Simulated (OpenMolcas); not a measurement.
# Ir⁴⁺ among point charges: CASSCF and CASPT2 levels and susceptibility, part 2 of 2

How does a field of 6 point charges split the states of Ir⁴⁺, and what χT follows?

OpenMolcas 26.06; ANO-RCC-VTZP, DKH2, active space 5 electrons in 5 orbitals (5d), orbitals: per spin and parity. Surroundings: 6 point charges of -1.5 e arranged as a trigonal antiprism (D3d), 2.06 Å from the ion, with a polar angle of 52.0° against the regular 54.74°.

**7. CASPT2: IPEA 0.25, imaginary shift 0.1 (closed shells correlated: 5s 5p)**

File a.inp:

```
>>> COPY JOB001 $Project.JobIph
&CASPT2
Multistate=1 1
Frozen=14 16
IPEA=0.25
Imaginary=0.1
MaxIter=60
WThr=0.0 0.3 0.05
PrWF=0.5
NoMix
>>> COPY JOB002 $Project.JobIph
&CASPT2
Multistate=24 1 2 3 4 5 6 7 8 9 10 11 12 13 14 15 16 17 18 19 20 21 22
23 24
NoMult
Frozen=14 16
IPEA=0.25
Imaginary=0.1
MaxIter=60
WThr=0.0 0.3 0.05
PrWF=0.5
NoMix
>>> COPY JOB003 $Project.JobIph
&CASPT2
Multistate=75 1 2 3 4 5 6 7 8 9 10 11 12 13 14 15 16 17 18 19 20 21 22
23 24 25 26 27 28 29 30 31 32 33 34 35 36 37 38 39 40 41 42 43 44 45 46
47 48 49 50 51 52 53 54 55 56 57 58 59 60 61 62 63 64 65 66 67 68 69 70
71 72 73 74 75
NoMult
Frozen=14 16
IPEA=0.25
Imaginary=0.1
MaxIter=60
WThr=0.0 0.3 0.05
PrWF=0.5
NoMix
```

Standard output:

```text
Orbital specifications:
      -----------------------

      Symmetry species                           1   2
                                                ag  au
      Frozen orbitals                           14  16
      Inactive orbitals                          1   3
      Active orbitals                            5   0
      Secondary orbitals                        22  23
      Deleted orbitals                           0   0
      Number of basis functions                 42  42
Type of calculation                        SS-CASPT2
      Fock operator                              state-specific
      IPEA shift                                 0.25
      Real shift                                 0.00
      Imaginary shift                            0.10
      The input orbitals will be transformed to quasi-canonical
Reference energy:      -17816.5745955970
      E2 (Non-variational):      -0.2879015987
      Shift correction:          -0.0000828083
      E2 (Variational):          -0.2879844071
      Total energy:          -17816.8625800041
      Residual norm:              0.0000001166
      Reference weight:           0.95674
      Contributions to the CASPT2 correlation energy
      Active & Virtual Only:         -0.0518649004
      One Inactive Excited:          -0.1508650249
      Two Inactive Excited:          -0.0851716735
::    CASPT2 Root  1     Total energy: -17816.86258000
Orbital specifications:
      -----------------------

      Symmetry species                           1   2
                                                ag  au
      Frozen orbitals                           14  16
      Inactive orbitals                          1   3
      Active orbitals                            5   0
      Secondary orbitals                        22  23
      Deleted orbitals                           0   0
      Number of basis functions                 42  42
Type of calculation                        SS-CASPT2
      Fock operator                              state-specific
      IPEA shift                                 0.25
      Real shift                                 0.00
      Imaginary shift                            0.10
      The input orbitals will be transformed to quasi-canonical
Reference energy:      -17816.4659879654
      E2 (Non-variational):      -0.3031227210
      Shift correction:          -0.0001140997
      E2 (Variational):          -0.3032368207
      Total energy:          -17816.7692247861
      Residual norm:              0.0000000486
      Reference weight:           0.95203
      Contributions to the CASPT2 correlation energy
      Active & Virtual Only:         -0.0655423892
      One Inactive Excited:          -0.1498691699
      Two Inactive Excited:          -0.0877111619
Reference energy:      -17816.4657972504
      E2 (Non-variational):      -0.3025197373
      Shift correction:          -0.0001199028
      E2 (Variational):          -0.3026396402
      Total energy:          -17816.7684368906
      Residual norm:              0.0000000667
      Reference weight:           0.95208
      Contributions to the CASPT2 correlation energy
      Active & Virtual Only:         -0.0654187096
      One Inactive Excited:          -0.1490676201
      Two Inactive Excited:          -0.0880334076
::    CASPT2 Root  1     Total energy: -17816.76922479
::    CASPT2 Root  2     Total energy: -17816.76843689
::    CASPT2 Root  3     Total energy: -17816.76846365
::    CASPT2 Root  4     Total energy: -17816.76099827
::    CASPT2 Root  5     Total energy: -17816.75593592
::    CASPT2 Root  6     Total energy: -17816.75589818
::    CASPT2 Root  7     Total energy: -17816.75156103
::    CASPT2 Root  8     Total energy: -17816.75146273
::    CASPT2 Root  9     Total energy: -17816.75071898
::    CASPT2 Root 10     Total energy: -17816.73957848
::    CASPT2 Root 11     Total energy: -17816.73946764
::    CASPT2 Root 12     Total energy: -17816.73434383
::    CASPT2 Root 13     Total energy: -17816.73117411
::    CASPT2 Root 14     Total energy: -17816.73121542
::    CASPT2 Root 15     Total energy: -17816.71679180
::    CASPT2 Root 16     Total energy: -17816.71255061
::    CASPT2 Root 17     Total energy: -17816.71270310
::    CASPT2 Root 18     Total energy: -17816.67852875
::    CASPT2 Root 19     Total energy: -17816.67829310
::    CASPT2 Root 20     Total energy: -17816.67830968
::    CASPT2 Root 21     Total energy: -17816.67164918
::    CASPT2 Root 22     Total energy: -17816.66440444
::    CASPT2 Root 23     Total energy: -17816.66439781
::    CASPT2 Root 24     Total energy: -17816.66320849
Orbital specifications:
      -----------------------

      Symmetry species                           1   2
                                                ag  au
      Frozen orbitals                           14  16
      Inactive orbitals                          1   3
      Active orbitals                            5   0
      Secondary orbitals                        22  23
      Deleted orbitals                           0   0
      Number of basis functions                 42  42
Type of calculation                        SS-CASPT2
      Fock operator                              state-specific
      IPEA shift                                 0.25
      Real shift                                 0.00
      Imaginary shift                            0.10
      The input orbitals will be transformed to quasi-canonical
Reference energy:      -17816.4229643890
      E2 (Non-variational):      -0.3040474200
      Shift correction:          -0.0001041777
      E2 (Variational):          -0.3041515977
      Total energy:          -17816.7271159867
      Residual norm:              0.0000006039
      Reference weight:           0.95272
      Contributions to the CASPT2 correlation energy
      Active & Virtual Only:         -0.0675985248
      One Inactive Excited:          -0.1497111595
      Two Inactive Excited:          -0.0867377358
Reference energy:      -17816.4228583651
      E2 (Non-variational):      -0.3035399820
      Shift correction:          -0.0000994373
      E2 (Variational):          -0.3036394193
      Total energy:          -17816.7264977844
      Residual norm:              0.0000004448
      Reference weight:           0.95303
      Contributions to the CASPT2 correlation energy
      Active & Virtual Only:         -0.0670203819
      One Inactive Excited:          -0.1497937577
      Two Inactive Excited:          -0.0867258423
::    CASPT2 Root  1     Total energy: -17816.72711599
::    CASPT2 Root  2     Total energy: -17816.72649778
::    CASPT2 Root  3     Total energy: -17816.72657872
::    CASPT2 Root  4     Total energy: -17816.71475908
::    CASPT2 Root  5     Total energy: -17816.71303871
::    CASPT2 Root  6     Total energy: -17816.71279953
::    CASPT2 Root  7     Total energy: -17816.71392161
::    CASPT2 Root  8     Total energy: -17816.70983545
::    CASPT2 Root  9     Total energy: -17816.70855333
::    CASPT2 Root 10     Total energy: -17816.70859603
::    CASPT2 Root 11     Total energy: -17816.70457352
::    CASPT2 Root 12     Total energy: -17816.70439103
::    CASPT2 Root 13     Total energy: -17816.69838956
::    CASPT2 Root 14     Total energy: -17816.69245532
::    CASPT2 Root 15     Total energy: -17816.69247033
::    CASPT2 Root 16     Total energy: -17816.69147534
::    CASPT2 Root 17     Total energy: -17816.69060457
::    CASPT2 Root 18     Total energy: -17816.69049337
::    CASPT2 Root 19     Total energy: -17816.68636139
::    CASPT2 Root 20     Total energy: -17816.68632937
::    CASPT2 Root 21     Total energy: -17816.68357139
::    CASPT2 Root 22     Total energy: -17816.67893821
::    CASPT2 Root 23     Total energy: -17816.67576493
::    CASPT2 Root 24     Total energy: -17816.67552085
::    CASPT2 Root 25     Total energy: -17816.66917306
::    CASPT2 Root 26     Total energy: -17816.67034588
::    CASPT2 Root 27     Total energy: -17816.67029557
::    CASPT2 Root 28     Total energy: -17816.66722081
::    CASPT2 Root 29     Total energy: -17816.67021057
::    CASPT2 Root 30     Total energy: -17816.66423502
```

Time for this run: 17 s (1 thread of Arm Neoverse V1, shared host).

SS-CASPT2: lowest energy less the reference's lowest, -0.2880 hartree; reference weights 0.940 to 0.957.

States without spin-orbit coupling:

| state | degeneracy | E (cm-1) | free-ion L (%) |
| --- | --- | --- | --- |
| 6A1 | 1 | 0 | S (100) |
| 4A2 | 1 | 20489 | G (71) |
| 4E | 2 | 20659 | G (67) |
| 4A1 | 1 | 22295 | G (88) |
| 4E | 2 | 23410 | G (94) |
| 4E | 2 | 24377 | G (99) |
| 4A1 | 1 | 24551 | G (100) |
| 4E | 2 | 27008 | D (86) |
| 4A1 | 1 | 28145 | D (89) |
| 4E | 2 | 28836 | D (87) |
| 2A1 | 1 | 29731 | I (49) |
| 2E | 2 | 29858 | I (51) |
| 4A2 | 1 | 31997 | P (73) |
| 2A2 | 1 | 32443 | I (74) |
| 2A2 | 1 | 32627 | I (73) |
| 2E | 2 | 32847 | I (78) |
| 4E | 2 | 32911 | P (63) |
| 2A1 | 1 | 33524 | I (75) |
| 2E | 2 | 33800 | I (74) |
| 2E | 2 | 34698 | I (85) |
| 2A1 | 1 | 36036 | I (99) |
| 2E | 2 | 37336 | I (43) |
| 2A1 | 1 | 37553 | I (46) |
| 2E | 2 | 37756 | D (62) |

With spin-orbit coupling:

| E (cm-1) | Degeneracy | Label | 2S+1 | g |
| --- | --- | --- | --- | --- |
| 0 | 2 | E1/2 | 6 | 0.41 0.41 8.75 |
| 240 | 2 | E3/2 | 6 | 0.00 0.00 5.79 |
| 250 | 2 | E1/2 | 6 | 1.08 5.36 5.36 |
| 14440 | 2 | E1/2 | 4 | 1.26 1.26 3.66 |
| 17620 | 2 | E1/2 | 4 | 1.29 1.29 1.34 |
| 17980 | 2 | E3/2 | 4 | 0.00 0.00 2.81 |
| 20860 | 2 | E3/2 | 4 | 0.00 0.00 0.75 |
| 20960 | 2 | E1/2 | 4 | 0.79 0.79 3.60 |
| 21500 | 2 | E1/2 | 4 | 0.74 2.64 2.64 |
| 22130 | 2 | E3/2 | 4 | 0.00 0.00 4.66 |
| 22270 | 2 | E1/2 | 4 | 0.62 0.62 0.85 |
| 22430 | 2 | E1/2 | 4 | 1.07 1.07 2.25 |
| 23450 | 2 | E3/2 | 4 | 0.00 0.00 2.34 |
| 23690 | 2 | E1/2 | 4 | 0.54 0.54 2.84 |
| 24200 | 2 | E1/2 | 4 | 2.62 3.01 3.01 |
| 24380 | 2 | E1/2 | 4 | 0.21 3.91 3.91 |
| 24810 | 2 | E3/2 | 4 | 0.00 0.00 3.52 |
| 24940 | 2 | E1/2 | 4 | 0.20 0.20 11.05 |
| 25280 | 2 | E1/2 | 4 | 0.72 0.72 1.60 |
| 25720 | 2 | E3/2 | 4 | 0.00 0.00 3.45 |
| 25790 | 2 | E1/2 | 4 | 1.94 2.71 2.71 |
| 26280 | 2 | E3/2 | 4 | 0.00 0.00 5.04 |
| 26290 | 2 | E1/2 | 4 | 0.17 0.88 0.89 |
| 26570 | 2 | E3/2 | 4 | 0.00 0.00 1.18 |

Powder χT (cm³ K/mol): 2.42 at 2 K, 2.45 at 5 K, 2.49 at 10 K, 2.59 at 20 K, 2.87 at 50 K, 3.30 at 100 K, 3.59 at 150 K, 3.76 at 200 K, 3.85 at 250 K, 3.90 at 300 K.

**8. The methods side by side**

A. CASSCF
B. SS-CASPT2, IPEA 0.25, imaginary shift 0.1 (closed shells correlated: 5s 5p)

| method | ground state | first gap with spin-orbit (cm-1) | χT at 300 K |
| --- | --- | --- | --- |
| A | 6A1 | 158.5 | 4.07 |
| B | 6A1 | 240.2 | 3.90 |

**9. Outcome**

The summary covers parts 1 to 2.

| quantity | value |
| --- | --- |
| method | SS-CASPT2, IPEA 0.25, imaginary shift 0.1 (closed shells correlated: 5s 5p) |
| spin-free ground state | 6A1, 1-fold in its orbital part |
| lowest level | 2-fold E1/2, g = 0.41, 0.41, 8.75 |
| next level | 240.2 cm⁻¹ |
| χT at 300 K | 3.90 cm³ K/mol |
| effective moment at 300 K | 5.59 μB |

Cost by method:

```
                                              method  time of its own steps  time with the reference
                                           A. CASSCF                   25 s                     25 s
B. SS-CASPT2, IPEA 0.25, imaginary shift 0.1, +5s 5p                   17 s                     43 s
```

Times are of one thread on a shared host.

**Reading.** The spin-free ground state (6A1) comes to 100 % from free-ion S terms and keeps the highest spin of the shell. χT at 300 K is 3.90, against 4.39 cm³ K/mol for the spin alone, so spin-orbit coupling lowers it. An active space of the d shell alone favours high spin; real ions in strong fields can be low spin. CASPT2 does not keep the components of a term degenerate, and the means are used. The field of point charges can differ much from that of real complexes. With metal d orbitals alone active, the gaps between spin states are rough; where two lie within a few thousand cm-1, their order is open. This is an electrostatic model: the charges have no orbitals.
